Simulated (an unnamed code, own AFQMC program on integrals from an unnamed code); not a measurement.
# The iridium atom (quartet): AFQMC on the coupled-cluster ladder, def2-TZVP

How near does AFQMC come to the top of the ladder for the iridium atom (quartet)?

Method: def2-TZVP, frozen cores; program: unnamed code, Gaussian basis, and an in-house AFQMC program on its integrals; all values are calculated.

To be run: PBE (unrestricted); CCSD(T) on UHF; r2SCAN (unrestricted); PBE0 (unrestricted); B3LYP (unrestricted); wB97M-V (unrestricted); B2PLYP (unrestricted); CCSDT(Q) on UHF; Phaseless AFQMC, CISD trial on UHF; Phaseless AFQMC, single-determinant trial on UHF; Free-projection AFQMC, CISD trial on UHF.

## Step 1: The atom

A free atom, in its lowest state of this spin that the program finds. No spin-orbit coupling is included. Elements past krypton take def2 core potentials.

1 atom, charge 0, spin multiplicity 4.

## Step 2: PBE (unrestricted)

in.yaml reads:

```yaml
crystal:
  periodic: [false, false, false]
  atoms:
    - {symbol: Ir, position_ang: [0.000000, 0.000000, 0.000000]}
basis:
  gaussian: {orbitals: def2-TZVP}
magnetization: {spin_polarized: true, initial_magnetization: 3}
hamiltonian: {xc: {name: PBE}}
output: {orbitals: {seedname: orbitals}}
```

Run with:

```bash
$ dft run in.yaml --threads 1 --pin off --events-out ev --progress --plain --max-ram 8192MiB --backend cpu
```

What it wrote:

```text
Functional definition: PBE
  name "PBE"
  cite "Perdew, Burke & Ernzerhof, Phys. Rev. Lett. 77, 3865 (1996) doi:10.1103/PhysRevLett.77.3865"
  parent pbe
  parameter kappa = 0.804
  parameter beta = 0.06672455060314922
  exchange = pbe_x(kappa = kappa, mu = beta*pi^2/3)
  correlation = pbe_c(beta = beta)
352 factors; their error is unknown
mean field evaluation 1: about -2835.2197 eV, gradient 1.9e1 eV
mean field evaluation 2: about -2829.0644 eV, gradient 4.3e1 eV
mean field evaluation 4: about -2836.4125 eV, gradient 1.4e1 eV
mean field evaluation 8: about -2836.5936 eV, gradient 1.3e1 eV
mean field evaluation 16: about -2837.4244 eV, gradient 9.6e-1 eV
mean field evaluation 32: about -2837.4519 eV, gradient 1.3e-4 eV
mean field evaluation 64: about -2837.4138 eV, gradient 5.4e-1 eV
mean field evaluation 96: about -2837.4505 eV, gradient 3.2e-3 eV
mean field evaluation 128: about -2837.4513 eV, gradient 1.0e-1 eV
mean field evaluation 160: about -2837.4519 eV, gradient 4.6e-4 eV
mean field evaluation 192: about -2837.4504 eV, gradient 4.6e-3 eV
mean field evaluation 224: about -2837.2347 eV, gradient 2.6e0 eV
mean field -2837.45191921 eV, -104.2744347369 hartree, gradient 9.8e-7 eV, S^2 3.750765; 7 other end points of the search recorded, 0 dependent functions left out
reference -2837.45194647 eV, -104.2744357388 hartree; 10, 7 occupied and 30, 33 virtual orbitals, 352 factors
Total energy: -2837.45194647 eV, -104.2744357388 hartree
```

Wall time 12 s (1 thread of AMD EPYC 7R13 (Zen 3), shared host); peak memory 1.6 GiB.

From the report: ⟨S²⟩ of the determinant 3.751 (pure quartet: 3.75).

## Step 3: CCSD(T) on UHF

in.yaml: that of step 2 with these lines changed.

```diff
@@ -7,3 +7,2 @@
 magnetization: {spin_polarized: true, initial_magnetization: 3}
-hamiltonian: {xc: {name: PBE}}
-output: {orbitals: {seedname: orbitals}}
+correlation: {method: ccsd_t, electrons: outside_noble_gas, hamiltonian_folder: ham}
```

Run with:

```bash
$ dft run in.yaml --threads 1 --pin off --events-out ev --progress --plain --max-ram 24576MiB --backend cuda --devices 0, --max-vram 18GiB
```

What it wrote:

```text
Functional definition: HF
  name "HF"
  cite "Fock, Z. Phys. 61, 126 (1930) doi:10.1007/BF01340294"
  parent pbe
  exchange = exact_x
  correlation = 0
239 factors; integrals over basis functions are off by at most 1.5e-4 eV
mean field evaluation 1: about -2814.4129 eV, gradient 7.7e0 eV
mean field evaluation 2: about -2814.4161 eV, gradient 7.7e0 eV
mean field evaluation 4: about -2814.7160 eV, gradient 1.1e0 eV
mean field evaluation 8: about -2814.8168 eV, gradient 3.4e-1 eV
mean field evaluation 16: about -2814.8332 eV, gradient 1.0e-6 eV
mean field evaluation 32: about -2814.6678 eV, gradient 8.8e-3 eV
mean field evaluation 64: about -2813.7263 eV, gradient 1.2e1 eV
mean field evaluation 96: about -2814.6678 eV, gradient 1.6e-2 eV
mean field evaluation 128: about -2814.6810 eV, gradient 1.4e0 eV
mean field evaluation 160: about -2814.6677 eV, gradient 1.5e-1 eV
mean field evaluation 192: about -2814.3853 eV, gradient 4.0e-1 eV
mean field evaluation 224: about -2814.5352 eV, gradient 1.8e-3 eV
mean field evaluation 256: about -2814.7197 eV, gradient 7.4e-1 eV
mean field evaluation 288: about -2814.5352 eV, gradient 9.5e-3 eV
mean field evaluation 320: about -2814.6595 eV, gradient 5.2e-1 eV
mean field evaluation 352: about -2814.3887 eV, gradient 4.8e-4 eV
mean field evaluation 384: about -2813.6404 eV, gradient 1.5e0 eV
mean field evaluation 416: about -2813.6035 eV, gradient 3.1e0 eV
mean field evaluation 448: about -2813.1721 eV, gradient 4.4e0 eV
mean field evaluation 480: about -2810.8647 eV, gradient 1.3e-1 eV
mean field evaluation 512: about -2814.2777 eV, gradient 7.6e0 eV
mean field evaluation 544: about -2814.6678 eV, gradient 5.6e-3 eV
mean field evaluation 576: about -2814.2216 eV, gradient 6.3e0 eV
mean field evaluation 608: about -2814.3642 eV, gradient 1.3e0 eV
mean field evaluation 640: about -2814.6678 eV, gradient 3.7e-3 eV
mean field evaluation 672: about -2814.5352 eV, gradient 7.8e-4 eV
mean field evaluation 704: about -2814.4977 eV, gradient 1.1e0 eV
mean field evaluation 736: about -2814.8332 eV, gradient 9.5e-4 eV
mean field evaluation 768: about -2813.5944 eV, gradient 5.7e-1 eV
mean field evaluation 800: about -2813.6552 eV, gradient 1.3e-1 eV
mean field evaluation 832: about -2813.6935 eV, gradient 3.2e-1 eV
mean field evaluation 864: about -2813.6449 eV, gradient 1.4e0 eV
mean field evaluation 896: about -2814.3887 eV, gradient 4.9e-4 eV
mean field -2814.83324399 eV, -103.4432137540 hartree, gradient 1.5e-6 eV, S^2 3.767518; 18 other end points of the search recorded, 0 dependent functions left out
determinant -2814.83324399 eV, -103.4432137540 hartree, with singles and doubles -2819.86118246 eV, -103.6279870849 hartree
determinant -2814.66777813 eV, -103.4371329959 hartree, with singles and doubles -2819.69586913 eV, -103.6219119319 hartree
determinant -2814.53520734 eV, -103.4322611092 hartree, with singles and doubles -2819.66883610 eV, -103.6209184865 hartree
determinant -2814.38874168 eV, -103.4268785956 hartree, with singles and doubles -2819.50989601 eV, -103.6150775458 hartree
determinant -2813.50535279 eV, -103.3944146524 hartree, with singles and doubles -2818.75052269 eV, -103.5871710911 hartree
determinant -2814.83324399 eV, -103.4432137540 hartree, with singles and doubles -2819.85679445 eV, -103.6278258285 hartree
determinant -2814.66777813 eV, -103.4371329959 hartree, with singles and doubles -2819.69752822 eV, -103.6219729023 hartree
determinant -2814.53520734 eV, -103.4322611092 hartree, with singles and doubles -2819.66535218 eV, -103.6207904549 hartree
determinant -2814.38874168 eV, -103.4268785956 hartree, with singles and doubles -2819.50991706 eV, -103.6150783196 hartree
4 core orbitals not correlated: weight in the atoms' cores, before any rotation towards them, 1.000 or more for the frozen orbitals, at most 0.000 for the correlated occupied ones
reference -2814.83324399 eV, -103.4432137540 hartree; 6, 3 occupied and 30, 33 virtual orbitals, 239 factors
second order -4.88082740 eV of doubles, -0.00000000 eV of singles
cycle   1  -5.02354935 eV  change    1.1e-6 eV  update   6.0e-6
perturbative correction -0.11864190 eV, -0.0043600094 hartree
Total energy: -2819.97543523 eV, -103.6321857967 hartree
```

Wall time 30 s (1 × NVIDIA H100 80GB HBM3 with 1 thread of AMD EPYC 7R13 (Zen 3), shared host); peak host memory 1.6 GiB.

From the report: ⟨S²⟩ of the determinant 3.768 (pure quartet: 3.75); correlation -5.1422 eV; T1 0.017; largest double amplitude 0.07.

This run also writes the integrals to the folder ham.

## Step 4: r2SCAN (unrestricted)

in.yaml: that of step 3 with these lines changed.

```diff
@@ -7,2 +7,2 @@
 magnetization: {spin_polarized: true, initial_magnetization: 3}
-correlation: {method: ccsd_t, electrons: outside_noble_gas, hamiltonian_folder: ham}
+hamiltonian: {xc: {name: r2SCAN}}
```

Run with:

```bash
$ dft run in.yaml --threads 1 --pin off --events-out ev --progress --plain --max-ram 8192MiB --backend cpu
```

What it wrote:

```text
Functional definition: r2SCAN
  name "r2SCAN"
  cite "Furness, Kaplan, Ning, Perdew & Sun, J. Phys. Chem. Lett. 11, 8208 (2020) doi:10.1021/acs.jpclett.0c02405"
  cite "Furness, Kaplan, Ning, Perdew & Sun, J. Phys. Chem. Lett. 11, 9248 (2020) doi:10.1021/acs.jpclett.0c03077"
  parent r2scan
  parameter k0 = 0.174
  parameter k1 = 0.065
  parameter a1 = 4.9479
  exchange = r2scan_x(k0 = k0, k1 = k1, a1 = a1)
  correlation = r2scan_c
352 factors; their error is unknown
mean field evaluation 1: about -2835.0902 eV, gradient 1.9e1 eV
mean field evaluation 2: about -2831.2978 eV, gradient 3.9e1 eV
mean field evaluation 4: about -2837.4585 eV, gradient 4.0e0 eV
mean field evaluation 8: about -2837.5389 eV, gradient 2.4e-1 eV
mean field evaluation 16: about -2837.6139 eV, gradient 1.5e-1 eV
mean field evaluation 32: about -2835.0902 eV, gradient 1.9e1 eV
mean field evaluation 64: about -2837.5464 eV, gradient 8.9e-5 eV
mean field evaluation 96: about -2837.6031 eV, gradient 9.5e-1 eV
mean field evaluation 128: about -2837.5886 eV, gradient 1.2e0 eV
mean field evaluation 160: about -2837.6000 eV, gradient 1.1e-1 eV
mean field evaluation 192: about -2837.6138 eV, gradient 4.2e-6 eV
mean field evaluation 224: about -2837.4887 eV, gradient 3.8e0 eV
mean field evaluation 256: about -2837.2997 eV, gradient 2.2e0 eV
mean field -2837.61392305 eV, -104.2803882684 hartree, gradient 3.6e-6 eV, S^2 3.752516; 20 other end points of the search recorded, 0 dependent functions left out
reference -2837.61393635 eV, -104.2803887571 hartree; 10, 7 occupied and 30, 33 virtual orbitals, 352 factors
Total energy: -2837.61393635 eV, -104.2803887571 hartree
```

It took 28 s on 1 thread of AMD EPYC 7R13 (Zen 3), shared host; peak memory 1.6 GiB.

From the report: ⟨S²⟩ of the determinant 3.753 (pure quartet: 3.75).

## Step 5: PBE0 (unrestricted)

in.yaml: that of step 4 with these lines changed.

```diff
@@ -7,2 +7,3 @@
 magnetization: {spin_polarized: true, initial_magnetization: 3}
-hamiltonian: {xc: {name: r2SCAN}}
+hamiltonian: {xc: {name: PBE0}}
+output: {orbitals: {seedname: orbitals}}
```

The command is unchanged.

What it wrote:

```text
Functional definition: PBE0
  name "PBE0"
  cite "Adamo & Barone, J. Chem. Phys. 110, 6158 (1999) doi:10.1063/1.478522"
  cite "Perdew, Burke & Ernzerhof, Phys. Rev. Lett. 77, 3865 (1996) doi:10.1103/PhysRevLett.77.3865"
  parent pbe
  parameter a = 0.25
  parameter kappa = 0.804
  parameter beta = 0.06672455060314922
  exchange = (1 - a)*pbe_x(kappa = kappa, mu = beta*pi^2/3) + a*exact_x
  correlation = pbe_c(beta = beta)
239 factors; integrals over basis functions are off by at most 1.5e-4 eV
mean field evaluation 1: about -2834.8188 eV, gradient 1.7e1 eV
mean field evaluation 2: about -2834.5002 eV, gradient 2.0e1 eV
mean field evaluation 4: about -2836.0366 eV, gradient 1.1e0 eV
mean field evaluation 8: about -2836.1598 eV, gradient 5.3e-1 eV
mean field evaluation 16: about -2836.2021 eV, gradient 2.8e-2 eV
mean field evaluation 32: about -2836.1105 eV, gradient 4.6e-1 eV
mean field -2836.20235946 eV, -104.2285142632 hartree, gradient 9.5e-6 eV, S^2 3.750805; 5 other end points of the search recorded, 0 dependent functions left out
reference -2836.20238284 eV, -104.2285151223 hartree; 10, 7 occupied and 30, 33 virtual orbitals, 239 factors
Total energy: -2836.20238284 eV, -104.2285151223 hartree
```

Run time: 2.1 s. Hardware: 1 thread of AMD EPYC 7R13 (Zen 3), shared host; peak memory 1.6 GiB.

From the report: ⟨S²⟩ of the determinant 3.751 (pure quartet: 3.75).

## Step 6: B3LYP (unrestricted)

in.yaml: that of step 5 with these lines changed.

```diff
@@ -7,3 +7,2 @@
 magnetization: {spin_polarized: true, initial_magnetization: 3}
-hamiltonian: {xc: {name: PBE0}}
-output: {orbitals: {seedname: orbitals}}
+hamiltonian: {xc: {name: B3LYP}}
```

Same command.

What it wrote:

```text
Functional definition: B3LYP
  name "B3LYP"
  cite "Stephens, Devlin, Chabalowski & Frisch, J. Phys. Chem. 98, 11623 (1994) doi:10.1021/j100096a001"
  cite "Becke, Phys. Rev. A 38, 3098 (1988) doi:10.1103/PhysRevA.38.3098"
  cite "Lee, Yang & Parr, Phys. Rev. B 37, 785 (1988) doi:10.1103/PhysRevB.37.785"
  cite "Vosko, Wilk & Nusair, Can. J. Phys. 58, 1200 (1980) doi:10.1139/p80-159"
  parameter a0 = 0.2
  parameter ax = 0.72
  parameter ac = 0.81
  exchange = (1 - a0 - ax)*slater_x + ax*b88_x + a0*exact_x
  correlation = (1 - ac)*vwn_rpa_c + ac*lyp_c
239 factors; integrals over basis functions are off by at most 1.5e-4 eV
mean field evaluation 1: about -2835.4148 eV, gradient 1.8e1 eV
mean field evaluation 2: about -2832.2207 eV, gradient 3.6e1 eV
mean field evaluation 4: about -2837.1633 eV, gradient 2.5e0 eV
mean field evaluation 8: about -2837.3532 eV, gradient 1.0e0 eV
mean field evaluation 16: about -2837.4184 eV, gradient 2.4e0 eV
mean field evaluation 32: about -2837.5472 eV, gradient 6.6e-6 eV
mean field evaluation 64: about -2836.4557 eV, gradient 1.4e1 eV
mean field evaluation 96: about -2837.5228 eV, gradient 1.5e0 eV
mean field evaluation 128: about -2837.5197 eV, gradient 8.7e-1 eV
mean field -2837.54723114 eV, -104.2779373857 hartree, gradient 6.4e-6 eV, S^2 3.750834; 8 other end points of the search recorded, 0 dependent functions left out
reference -2837.54738166 eV, -104.2779429173 hartree; 10, 7 occupied and 30, 33 virtual orbitals, 239 factors
Total energy: -2837.54738166 eV, -104.2779429173 hartree
```

Run time: 6.5 s. Hardware: 1 thread of AMD EPYC 7R13 (Zen 3), shared host; peak memory 1.6 GiB.

From the report: ⟨S²⟩ of the determinant 3.751 (pure quartet: 3.75).

## Step 7: wB97M-V (unrestricted)

in.yaml: that of step 6 with these lines changed.

```diff
@@ -7,2 +7,3 @@
 magnetization: {spin_polarized: true, initial_magnetization: 3}
-hamiltonian: {xc: {name: B3LYP}}
+hamiltonian: {xc: {name: wB97M-V}}
+output: {orbitals: {seedname: orbitals}}
```

Same command.

What it wrote:

```text
Functional definition: wB97M-V
  name "wB97M-V"
  cite "Mardirossian & Head-Gordon, J. Chem. Phys. 144, 214110 (2016) doi:10.1063/1.4952647"
  cite "Becke, J. Chem. Phys. 107, 8554 (1997) doi:10.1063/1.475007"
  cite "Vydrov & Van Voorhis, J. Chem. Phys. 133, 244103 (2010) doi:10.1063/1.3521275"
  # Of w^i u^j: cxij and so on, Table III.
  parameter omega = 0.3/bohr
  parameter cx = 0.15
  parameter cx01 = 1.007
  parameter cx10 = 0.259
  parameter css00 = 0.443
  parameter css04 = -1.437
  parameter css10 = -4.535
  parameter css20 = -3.390
  parameter css43 = 4.278
  parameter cos00 = 1.000
  parameter cos10 = 1.358
  parameter cos20 = 2.924
  parameter cos21 = -8.812
  parameter cos60 = -1.390
  parameter cos61 = 9.142
  parameter b = 6.0
  parameter c = 0.01
  gx(w, u) = 1 - cx + cx01*u + cx10*w
  gss(w, u) = css00 + css04*u^4 + css10*w + css20*w^2 + css43*w^4*u^3
  gos(w, u) = cos00 + cos10*w + (cos20 + cos21*u)*w^2 + (cos60 + cos61*u)*w^6
  exchange = spin_sum(e_x_unif_sr(omega)*gx(b97_w, b97_u_x)) + cx*exact_x_sr(omega) + exact_x_lr(omega)
  correlation = spin_sum(e_c_pw_mod_same_spin*gss(b97_w, b97_u_same))
      + integral(e_c_pw_mod_opposite_spin*gos(b97_w_opposite, b97_u_opposite)) + vv10(b, c)
364 factors; their error is unknown
68 factors; integrals over basis functions are off by at most 1.5e-4 eV
mean field evaluation 1: about -2833.7471 eV, gradient 3.4e0 eV
mean field evaluation 2: about -2833.7868 eV, gradient 7.7e-1 eV
mean field evaluation 4: about -2833.7936 eV, gradient 2.1e-1 eV
mean field evaluation 8: about -2833.8134 eV, gradient 3.8e-2 eV
mean field evaluation 16: about -2833.8144 eV, gradient 1.5e-2 eV
mean field evaluation 32: about -2833.7175 eV, gradient 4.1e-1 eV
mean field -2833.81439859 eV, -104.1407583197 hartree, gradient 4.8e-6 eV, S^2 3.756251; 6 other end points of the search recorded, 0 dependent functions left out
reference -2833.81442660 eV, -104.1407593492 hartree; 10, 7 occupied and 30, 33 virtual orbitals, 364 factors
Total energy: -2833.81442660 eV, -104.1407593492 hartree
```

Wall time 9 s (1 thread of AMD EPYC 7R13 (Zen 3), shared host); peak memory 1.6 GiB.

From the report: ⟨S²⟩ of the determinant 3.756 (pure quartet: 3.75).

## Step 8: B2PLYP (unrestricted)

in.yaml: that of step 7 with these lines changed.

```diff
@@ -7,3 +7,3 @@
 magnetization: {spin_polarized: true, initial_magnetization: 3}
-hamiltonian: {xc: {name: wB97M-V}}
-output: {orbitals: {seedname: orbitals}}
+hamiltonian: {xc: {name: B2PLYP}}
+correlation: {electrons: outside_noble_gas}
```

Same command.

What it wrote:

```text
Functional definition: B2PLYP
  name "B2PLYP"
  cite "Grimme, J. Chem. Phys. 124, 034108 (2006) doi:10.1063/1.2148954"
  cite "Becke, Phys. Rev. A 38, 3098 (1988) doi:10.1103/PhysRevA.38.3098"
  cite "Lee, Yang & Parr, Phys. Rev. B 37, 785 (1988) doi:10.1103/PhysRevB.37.785"
  parameter a = 0.53
  parameter c = 0.27
  exchange = (1 - a)*b88_x + a*exact_x
  correlation = (1 - c)*lyp_c + c*(mp2_os + mp2_ss)
239 factors; integrals over basis functions are off by at most 1.5e-4 eV
mean field evaluation 1: about -2827.6453 eV, gradient 1.5e1 eV
mean field evaluation 2: about -2827.6469 eV, gradient 1.5e1 eV
mean field evaluation 4: about -2828.5060 eV, gradient 8.6e-1 eV
mean field evaluation 8: about -2828.5900 eV, gradient 2.1e-1 eV
mean field evaluation 16: about -2828.5969 eV, gradient 2.1e-2 eV
mean field evaluation 32: about -2828.5925 eV, gradient 1.9e-1 eV
mean field evaluation 64: about -2828.4722 eV, gradient 3.8e-1 eV
mean field -2828.59702533 eV, -103.9490233889 hartree, gradient 4.9e-6 eV, S^2 3.751416; 6 other end points of the search recorded, 0 dependent functions left out
4 core orbitals not correlated: weight in the atoms' cores, before any rotation towards them, 1.000 or more for the frozen orbitals, at most 0.000 for the correlated occupied ones
reference -2828.59712108 eV, -103.9490269077 hartree; 6, 3 occupied and 30, 33 virtual orbitals, 239 factors
second order -5.98861091 eV of doubles, -0.00000000 eV of singles
Total energy: -2830.21404603 eV, -104.0084478035 hartree
```

Wall time 3.2 s (1 thread of AMD EPYC 7R13 (Zen 3), shared host); peak memory 1.6 GiB.

From the report: ⟨S²⟩ of the determinant 3.751 (pure quartet: 3.75).

(Part 1 of 2 ends here.)
